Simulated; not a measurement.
# Cs3SbAs2: what a guessed cell relaxes into

Where does this trial cell of Cs3SbAs2 go when cell and atoms are let free?

Method: DFT PBE, scalar-relativistic, plane waves, PAW.

### 1 The structure to begin with

The structure is hexagonal, space group P6/mmm (No. 191). Conventional cell: a = 7.335 Å, b = 7.335 Å, c = 4.870 Å, α = 90.00°, β = 90.00°, γ = 120.00°. Cs (site symmetry mmm) has 4 As at 3.23 Å and 4 Cs at 3.67 Å as nearest neighbours. Around Sb (site symmetry 6/mmm) lie 6 As at 4.23 Å and 12 Cs at 4.40 Å. As (site symmetry -6m2) is surrounded by 6 Cs at 3.23 Å and 3 Sb at 4.23 Å.

Structure file:

```xyz
6
Lattice="7.3349 0.0000 0.0000 -3.6675 6.3522 0.0000 0.0000 0.0000 4.8696" Properties=species:S:1:pos:R:3 pbc="T T T"
Cs   -1.8337    3.1761    2.4348
Cs    1.8337    3.1761    2.4348
Cs    3.6675    0.0000    2.4348
Sb    0.0000    0.0000    0.0000
As    3.6675    2.1174    0.0000
As    0.0000    4.2348    0.0000
```

Recipe of the guess: species swapped into a database cell of LaGa2Rh3 (P6/mmm, No. 191), with Sb on the La sites, As on the Ga sites and Cs on the Rh sites. Its size is a rough estimate.

### 2 The guess as it stands, on a coarse mesh

The input, input.yaml:

```yaml
crystal:
  lattice:
    - [7.33491215, 0.0, 0.0]
    - [-3.66745607, 6.35222025, 0.0]
    - [0.0, 0.0, 4.86955442]
  atoms:
    - { symbol: Cs, position: [0.0, 0.5, 0.5] }
    - { symbol: Cs, position: [0.5, 0.5, 0.5] }
    - { symbol: Cs, position: [0.5, 0.0, 0.5] }
    - { symbol: Sb, position: [0.0, 0.0, 0.0] }
    - { symbol: As, position: [0.66666667, 0.33333333, 0.0] }
    - { symbol: As, position: [0.33333333, 0.66666667, 0.0] }
basis:
  ecutwfc: 420
kpoints:
  mp_grid: { grid: [3, 3, 4] }
hamiltonian:
  xc: pbe
scf:
  occupations: { method: gaussian, width: 0.1 }
  lower_state_search: "off"
output:
  forces: true
  stress: true
  eigenvalues: true
```

Started as:

```sh
dft run input.yaml --threads 1 --pin off --max-ram 2048MiB --backend cpu --events-out ev --progress --plain --runs-dir out
```

Log (excerpt; [...] marks lines left out):

```text
Warning: RAYON_NUM_THREADS=1 ignored (pool sized by the plan → 1); use --threads N
[...]
Pseudopotentials: kind: paw
Pseudopotential: Cs, paw, valence charge 9, recommended cutoff 420 eV (normal), Cs.paw
Pseudopotential: Sb, paw, valence charge 15, recommended cutoff 420 eV (normal), Sb.paw
Pseudopotential: As, paw, valence charge 15, recommended cutoff 420 eV (normal), As.paw
Functional definition: PBE
[...]
Crystal: 6 atoms, lattice volume = 226.887 Å³
Basis set: ecut = 420 eV, 4445 PW (Γ), exchange–correlation on 100×100×72 points (8 copies of the dense FFT grid, shifted against one another)
Bands: 44, of which v1, the nominal top of the filled ones, is band 36 counted from 1 (35 counted from 0)
[...]
SCF converged after 10 iterations
Free energy (F): -33205.840156 eV
[...]
E sigma→0 (E₀):  -33205.825080 eV
Entropy (-TS):   -0.030151 eV (-5.025 meV/atom)
Fermi energy:    6.430583 eV
[...]
--- Forces (eV/Å), atoms counted from 1 ---
  atom   1  Cs    -0.00000000     0.00000000     0.00000000
  atom   2  Cs    -0.00000000     0.00000000     0.00000000
  atom   3  Cs     0.00000000     0.00000000     0.00000000
  atom   4  Sb     0.00000000     0.00000000     0.00000000
  atom   5  As     0.00000000     0.00000000    -0.00000000
  atom   6  As    -0.00000000    -0.00000000     0.00000000
[...]
--- Stress (GPa, compression-positive) ---
        2.435330      -0.000000       0.000000
       -0.000000       2.435330      -0.000000
        0.000000      -0.000000       6.160601
  P = ⅓ Tr σ = 3.6771 GPa (36.771 kbar)
--- Band table (eV; the first three rows and the last of 9) ---
[...]
```

It took 7.5 s on 1 thread of Arm Neoverse V1, shared host; peak memory 0.49 GiB.

From the probe: pressure 3.7 GPa, largest force 0.00 eV/Å, gap on this mesh none (metal). The relaxation goes to the converged mesh at once.

(Continued in part 2 of 3.)
